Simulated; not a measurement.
# RuN (doublet): SPW92, PBE, r2SCAN, PBE0, B3LYP, wB97M-V, B2PLYP, RPA-PBE over vertical spin and charge gaps, def2-SVP, part 3 of 3

Gaussian basis; def2-SVP, all electrons in the functionals, frozen cores in the correlation of double hybrids and RPA. The steps go on from the part before.

### Step 23. wB97M-V, charge 1, triplet

in.yaml reads:

```yaml
crystal:
  periodic: [false, false, false]
  atoms:
    - {symbol: Ru, position_ang: [0.000000, 0.000000, 0.000000]}
    - {symbol: N, position_ang: [0.000000, 0.000000, 1.540800]}
basis:
  gaussian: {orbitals: def2-SVP}
total_charge: 1
magnetization: {spin_polarized: true, initial_magnetization: 2}
hamiltonian: {xc: {name: wB97M-V}}
output: {orbitals: {seedname: orbitals}}
```

Command:

```
$ dft run in.yaml --threads 1 --pin off --events-out ev --progress --plain --max-ram 2393MiB
```

Log, shortened:

```text
Functional definition: wB97M-V
  name "wB97M-V"
  cite "Mardirossian & Head-Gordon, J. Chem. Phys. 144, 214110 (2016) doi:10.1063/1.4952647"
  cite "Becke, J. Chem. Phys. 107, 8554 (1997) doi:10.1063/1.475007"
  cite "Vydrov & Van Voorhis, J. Chem. Phys. 133, 244103 (2010) doi:10.1063/1.3521275"
  # Of w^i u^j: cxij and so on, Table III.
[...]
  gx(w, u) = 1 - cx + cx01*u + cx10*w
[...]
476 factors; integrals over basis functions are off by at most 9.6e-4 eV
110 factors; integrals over basis functions are off by at most 2.0e-5 eV
[...]
mean field -4056.05996807 eV, -149.0574545306 hartree, gradient 7.8e-6 eV, S^2 2.025454; 1 other end points of the search recorded, 0 dependent functions left out
reference -4056.06001511 eV, -149.0574562591 hartree; 12, 10 occupied and 33, 35 virtual orbitals, 476 factors
Total energy: -4056.06001511 eV, -149.0574562591 hartree
```

It took 12 s on 1 thread of Arm Neoverse V2, shared host.

From the report: ⟨S²⟩ of the determinant 2.025 (pure triplet: 2.00).

From charge 0, doublet: +197.5 kcal/mol.

### Step 24. B2PLYP, charge 0, doublet

in.yaml reads:

```yaml
crystal:
  periodic: [false, false, false]
  atoms:
    - {symbol: Ru, position_ang: [0.000000, 0.000000, 0.000000]}
    - {symbol: N, position_ang: [0.000000, 0.000000, 1.540800]}
basis:
  gaussian: {orbitals: def2-SVP}
magnetization: {spin_polarized: true, initial_magnetization: 1}
hamiltonian: {xc: {name: B2PLYP}}
correlation: {electrons: outside_noble_gas}
```

Launched as before.

Log, shortened:

```text
Functional definition: B2PLYP
  name "B2PLYP"
  cite "Grimme, J. Chem. Phys. 124, 034108 (2006) doi:10.1063/1.2148954"
  cite "Becke, Phys. Rev. A 38, 3098 (1988) doi:10.1103/PhysRevA.38.3098"
  cite "Lee, Yang & Parr, Phys. Rev. B 37, 785 (1988) doi:10.1103/PhysRevB.37.785"
[...]
476 factors; integrals over basis functions are off by at most 9.6e-4 eV
[...]
mean field -4056.72900272 eV, -149.0820411001 hartree, gradient 5.5e-6 eV, S^2 0.757243; 6 other end points of the search recorded, 0 dependent functions left out
5 core orbitals not correlated: weight in the atoms' cores, before any rotation towards them, 0.991 or more for the frozen orbitals, at most 0.006 for the correlated occupied ones
reference -4056.72911645 eV, -149.0820452799 hartree; 7, 6 occupied and 33, 34 virtual orbitals, 476 factors
second order -17.29153972 eV of doubles, -0.00000000 eV of singles
Total energy: -4061.39783218 eV, -149.2536174181 hartree
```

It took 6 s on 1 thread of Arm Neoverse V2, shared host.

From the report: ⟨S²⟩ of the determinant 0.757 (pure doublet: 0.75).

### Step 25. B2PLYP, charge 0, quartet

in.yaml, as its differences from that of step 24:

```diff
@@ -7,3 +7,3 @@
   gaussian: {orbitals: def2-SVP}
-magnetization: {spin_polarized: true, initial_magnetization: 1}
+magnetization: {spin_polarized: true, initial_magnetization: 3}
 hamiltonian: {xc: {name: B2PLYP}}
```

The command is unchanged.

Log, shortened:

```text
Functional definition: B2PLYP
  name "B2PLYP"
  cite "Grimme, J. Chem. Phys. 124, 034108 (2006) doi:10.1063/1.2148954"
  cite "Becke, Phys. Rev. A 38, 3098 (1988) doi:10.1103/PhysRevA.38.3098"
  cite "Lee, Yang & Parr, Phys. Rev. B 37, 785 (1988) doi:10.1103/PhysRevB.37.785"
[...]
476 factors; integrals over basis functions are off by at most 9.6e-4 eV
[...]
mean field -4056.32840690 eV, -149.0673194756 hartree, gradient 3.6e-8 eV, S^2 3.797762; 4 other end points of the search recorded, 0 dependent functions left out
5 core orbitals not correlated: weight in the atoms' cores, before any rotation towards them, 0.990 or more for the frozen orbitals, at most 0.007 for the correlated occupied ones
reference -4056.32851854 eV, -149.0673235782 hartree; 8, 5 occupied and 32, 35 virtual orbitals, 476 factors
second order -14.54826856 eV of doubles, -0.00000000 eV of singles
Total energy: -4060.25655105 eV, -149.2116761104 hartree
```

Run time: 6 s. Hardware: 1 thread of Arm Neoverse V2, shared host.

From the report: ⟨S²⟩ of the determinant 3.798 (pure quartet: 3.75).

From charge 0, doublet: +26.3 kcal/mol.

### Step 26. B2PLYP, charge 1, singlet

in.yaml, as its differences from that of step 25:

```diff
@@ -7,3 +7,4 @@
   gaussian: {orbitals: def2-SVP}
-magnetization: {spin_polarized: true, initial_magnetization: 3}
+total_charge: 1
+magnetization: {spin_polarized: true, initial_magnetization: 0}
 hamiltonian: {xc: {name: B2PLYP}}
```

Launched as before.

Log, shortened:

```text
Functional definition: B2PLYP
  name "B2PLYP"
  cite "Grimme, J. Chem. Phys. 124, 034108 (2006) doi:10.1063/1.2148954"
  cite "Becke, Phys. Rev. A 38, 3098 (1988) doi:10.1103/PhysRevA.38.3098"
  cite "Lee, Yang & Parr, Phys. Rev. B 37, 785 (1988) doi:10.1103/PhysRevB.37.785"
[...]
476 factors; integrals over basis functions are off by at most 9.6e-4 eV
[...]
mean field -4049.48489344 eV, -148.8158249945 hartree, gradient 2.1e-6 eV, S^2 0.000000; 6 other end points of the search recorded, 0 dependent functions left out
5 core orbitals not correlated: weight in the atoms' cores, before any rotation towards them, 0.991 or more for the frozen orbitals, at most 0.006 for the correlated occupied ones
reference -4049.48501038 eV, -148.8158292918 hartree; 6, 6 occupied and 34, 34 virtual orbitals, 476 factors
second order -17.07344301 eV of doubles, -0.00000000 eV of singles
Total energy: -4054.09483999 eV, -148.9852374054 hartree
```

Wall time 5.5 s (1 thread of Arm Neoverse V2, shared host).

From the report: ⟨S²⟩ of the determinant 0.000 (pure singlet: 0.00).

From charge 0, doublet: +168.4 kcal/mol.

### Step 27. B2PLYP, charge 1, triplet

in.yaml, as its differences from that of step 26:

```diff
@@ -8,3 +8,3 @@
 total_charge: 1
-magnetization: {spin_polarized: true, initial_magnetization: 0}
+magnetization: {spin_polarized: true, initial_magnetization: 2}
 hamiltonian: {xc: {name: B2PLYP}}
```

The command is unchanged.

Log, shortened:

```text
Functional definition: B2PLYP
  name "B2PLYP"
  cite "Grimme, J. Chem. Phys. 124, 034108 (2006) doi:10.1063/1.2148954"
  cite "Becke, Phys. Rev. A 38, 3098 (1988) doi:10.1103/PhysRevA.38.3098"
  cite "Lee, Yang & Parr, Phys. Rev. B 37, 785 (1988) doi:10.1103/PhysRevB.37.785"
[...]
476 factors; integrals over basis functions are off by at most 9.6e-4 eV
[...]
mean field -4048.68774345 eV, -148.7865302725 hartree, gradient 2.5e-6 eV, S^2 2.202603; 7 other end points of the search recorded, 0 dependent functions left out
5 core orbitals not correlated: weight in the atoms' cores, before any rotation towards them, 0.990 or more for the frozen orbitals, at most 0.007 for the correlated occupied ones
reference -4048.68786176 eV, -148.7865346204 hartree; 7, 5 occupied and 33, 35 virtual orbitals, 476 factors
second order -14.58493130 eV of doubles, -0.00000000 eV of singles
Total energy: -4052.62579321 eV, -148.9312509320 hartree
```

It took 10 s on 1 thread of Arm Neoverse V2, shared host.

From the report: ⟨S²⟩ of the determinant 2.203 (pure triplet: 2.00).

From charge 0, doublet: +202.3 kcal/mol.

### Step 28. RPA-PBE, charge 0, doublet

in.yaml reads:

```yaml
crystal:
  periodic: [false, false, false]
  atoms:
    - {symbol: Ru, position_ang: [0.000000, 0.000000, 0.000000]}
    - {symbol: N, position_ang: [0.000000, 0.000000, 1.540800]}
basis:
  gaussian: {orbitals: def2-SVP}
magnetization: {spin_polarized: true, initial_magnetization: 1}
hamiltonian: {xc: {name: PBE}}
correlation: {method: rpa, electrons: outside_noble_gas}
```

The command is unchanged.

Log, shortened:

```text
Functional definition: PBE
  name "PBE"
  cite "Perdew, Burke & Ernzerhof, Phys. Rev. Lett. 77, 3865 (1996) doi:10.1103/PhysRevLett.77.3865"
  parent pbe
[...]
476 factors; integrals over basis functions are off by at most 9.6e-4 eV
[...]
mean field -4067.38884962 eV, -149.4737832483 hartree, gradient 7.7e-6 eV, S^2 0.752034; 8 other end points of the search recorded, 0 dependent functions left out
5 core orbitals not correlated: weight in the atoms' cores, before any rotation towards them, 0.993 or more for the frozen orbitals, at most 0.004 for the correlated occupied ones
reference -4036.09586096 eV, -148.3237871262 hartree; 7, 6 occupied and 33, 34 virtual orbitals, 476 factors
Total energy: -4052.43156687 eV, -148.9241132456 hartree
```

It took 9.5 s on 1 thread of Arm Neoverse V2, shared host.

From the report: ⟨S²⟩ of the determinant 0.752 (pure doublet: 0.75).

### Step 29. RPA-PBE, charge 0, quartet

in.yaml, as its differences from that of step 28:

```diff
@@ -7,3 +7,3 @@
   gaussian: {orbitals: def2-SVP}
-magnetization: {spin_polarized: true, initial_magnetization: 1}
+magnetization: {spin_polarized: true, initial_magnetization: 3}
 hamiltonian: {xc: {name: PBE}}
```

Launched as before.

Log, shortened:

```text
Functional definition: PBE
  name "PBE"
  cite "Perdew, Burke & Ernzerhof, Phys. Rev. Lett. 77, 3865 (1996) doi:10.1103/PhysRevLett.77.3865"
  parent pbe
[...]
476 factors; integrals over basis functions are off by at most 9.6e-4 eV
[...]
mean field -4066.39603181 eV, -149.4372978668 hartree, gradient 3.7e-6 eV, S^2 3.756661; 14 other end points of the search recorded, 0 dependent functions left out
5 core orbitals not correlated: weight in the atoms' cores, before any rotation towards them, 0.993 or more for the frozen orbitals, at most 0.004 for the correlated occupied ones
reference -4036.44524597 eV, -148.3366267884 hartree; 8, 5 occupied and 32, 35 virtual orbitals, 476 factors
Total energy: -4051.39146350 eV, -148.8858901519 hartree
```

Wall time 15 s (1 thread of Arm Neoverse V2, shared host).

From the report: ⟨S²⟩ of the determinant 3.757 (pure quartet: 3.75).

From charge 0, doublet: +24.0 kcal/mol.

### Step 30. RPA-PBE, charge 1, singlet

in.yaml, as its differences from that of step 29:

```diff
@@ -7,3 +7,4 @@
   gaussian: {orbitals: def2-SVP}
-magnetization: {spin_polarized: true, initial_magnetization: 3}
+total_charge: 1
+magnetization: {spin_polarized: true, initial_magnetization: 0}
 hamiltonian: {xc: {name: PBE}}
```

The command is unchanged.

Log, shortened:

```text
Functional definition: PBE
  name "PBE"
  cite "Perdew, Burke & Ernzerhof, Phys. Rev. Lett. 77, 3865 (1996) doi:10.1103/PhysRevLett.77.3865"
  parent pbe
[...]
476 factors; integrals over basis functions are off by at most 9.6e-4 eV
[...]
mean field -4059.67662185 eV, -149.1903641054 hartree, gradient 1.3e-6 eV, S^2 0.000000; 10 other end points of the search recorded, 0 dependent functions left out
5 core orbitals not correlated: weight in the atoms' cores, before any rotation towards them, 0.994 or more for the frozen orbitals, at most 0.004 for the correlated occupied ones
reference -4029.57363806 eV, -148.0840998554 hartree; 6, 6 occupied and 34, 34 virtual orbitals, 476 factors
Total energy: -4045.11624838 eV, -148.6552802498 hartree
```

Run time: 8.5 s. Hardware: 1 thread of Arm Neoverse V2, shared host.

From the report: ⟨S²⟩ of the determinant 0.000 (pure singlet: 0.00).

From charge 0, doublet: +168.7 kcal/mol.

### Step 31. RPA-PBE, charge 1, triplet

in.yaml, as its differences from that of step 30:

```diff
@@ -8,3 +8,3 @@
 total_charge: 1
-magnetization: {spin_polarized: true, initial_magnetization: 0}
+magnetization: {spin_polarized: true, initial_magnetization: 2}
 hamiltonian: {xc: {name: PBE}}
```

The command is unchanged.

Log, shortened:

```text
Functional definition: PBE
  name "PBE"
  cite "Perdew, Burke & Ernzerhof, Phys. Rev. Lett. 77, 3865 (1996) doi:10.1103/PhysRevLett.77.3865"
  parent pbe
[...]
476 factors; integrals over basis functions are off by at most 9.6e-4 eV
[...]
mean field -4058.67425787 eV, -149.1535279086 hartree, gradient 1.1e-6 eV, S^2 2.013844; 10 other end points of the search recorded, 0 dependent functions left out
5 core orbitals not correlated: weight in the atoms' cores, before any rotation towards them, 0.994 or more for the frozen orbitals, at most 0.004 for the correlated occupied ones
reference -4028.97862767 eV, -148.0622336272 hartree; 7, 5 occupied and 33, 35 virtual orbitals, 476 factors
Total energy: -4043.94953002 eV, -148.6124041410 hartree
```

It took 7.5 s on 1 thread of Arm Neoverse V2, shared host.

From the report: ⟨S²⟩ of the determinant 2.014 (pure triplet: 2.00).

From charge 0, doublet: +195.6 kcal/mol.

### Step 32. Against the wave-function levels

No level is safe as a reference over these points; UCCSD(T) serves as a yardstick only. It and the other wave-function rows come from earlier runs at the same points. Energies in kcal/mol, counted from charge 0, doublet; blanks weren't run or aren't comparable.

| level | doublet to quartet | ionisation to the singlet cation | ionisation to the triplet cation |
| --- | --- | --- | --- |
| UCCSD(T) | 19.6 | 162.1 | 187.9 |
| SPW92 |  |  | 210.6 |
| PBE | 22.9 | 177.8 | 201.0 |
| r2SCAN | 13.2 | 178.3 | 194.4 |
| PBE0 | 16.7 | 174.9 | 197.5 |
| B3LYP | 20.4 | 177.8 | 201.5 |
| wB97M-V | 19.9 | 167.4 | 197.5 |
| B2PLYP | 26.3 | 168.4 | 202.3 |
| RPA-PBE | 24.0 | 168.7 | 195.6 |
| RHF | -3.8 | 152.4 |  |
| RMP2 | 32.4 | 158.0 | 193.6 |
| UMP2 | 62.6 | 157.6 | 252.9 |
| RCCSD | 16.9 | 161.1 | 185.7 |
| RCCSD(T) | 20.2 | 162.1 | 188.0 |
| RCCSDT(Q) | 20.9 | 161.3 | 187.9 |
| UCCSDT(Q) | 20.2 | 161.5 | 188.1 |

Largest miss and mean time a point (UCCSD(T) took 27 s a point; shared hosts):

| level | largest miss (kcal/mol) | where | time a point |
| --- | --- | --- | --- |
| SPW92 | +22.7 | ionisation to the triplet cation | 3.4 s |
| PBE | +15.7 | ionisation to the singlet cation | 8.2 s |
| r2SCAN | +16.2 | ionisation to the singlet cation | 22 s |
| PBE0 | +12.8 | ionisation to the singlet cation | 3.3 s |
| B3LYP | +15.6 | ionisation to the singlet cation | 3 s |
| wB97M-V | +9.6 | ionisation to the triplet cation | 14 s |
| B2PLYP | +14.4 | ionisation to the triplet cation | 6.9 s |
| RPA-PBE | +7.7 | ionisation to the triplet cation | 10 s |
| RHF | -23.4 | doublet to quartet |  |
| RMP2 | +12.8 | doublet to quartet |  |
| UMP2 | +64.9 | ionisation to the triplet cation |  |
| RCCSD | -2.7 | doublet to quartet |  |
| RCCSD(T) | +0.6 | doublet to quartet | 16 s |
| RCCSDT(Q) | +1.3 | doublet to quartet | 46 s |
| UCCSDT(Q) | -0.6 | ionisation to the singlet cation | 66 s |

### Step 33. Results

What follows sums up all 3 parts.

| quantity | value |
| --- | --- |
| doublet to quartet, UCCSD(T) | 19.6 kcal/mol |
| ionisation to the singlet cation, UCCSD(T) | 162.1 kcal/mol |
| ionisation to the triplet cation, UCCSD(T) | 187.9 kcal/mol |
| largest miss, SPW92 | +22.7 kcal/mol (ionisation to the triplet cation) |
| largest miss, PBE | +15.7 kcal/mol (ionisation to the singlet cation) |
| largest miss, r2SCAN | +16.2 kcal/mol (ionisation to the singlet cation) |
| largest miss, PBE0 | +12.8 kcal/mol (ionisation to the singlet cation) |
| largest miss, B3LYP | +15.6 kcal/mol (ionisation to the singlet cation) |
| largest miss, wB97M-V | +9.6 kcal/mol (ionisation to the triplet cation) |
| largest miss, B2PLYP | +14.4 kcal/mol (ionisation to the triplet cation) |
| largest miss, RPA-PBE | +7.7 kcal/mol (ionisation to the triplet cation) |
| largest miss, RCCSD(T) | +0.6 kcal/mol (doublet to quartet) |

In words: Misses are known at 3 of 3 points at best, and only functionals with that many are ranked. Of the functionals, RPA-PBE keep the smallest largest miss at the points compared (at most 7.7 kcal/mol) and r2SCAN strays most (16.2 kcal/mol, at ionisation to the singlet cation). Functionals and the yardstick converge differently with the basis, so part of each miss in def2-SVP is the basis. The yardstick itself may be off where one determinant is a poor start.
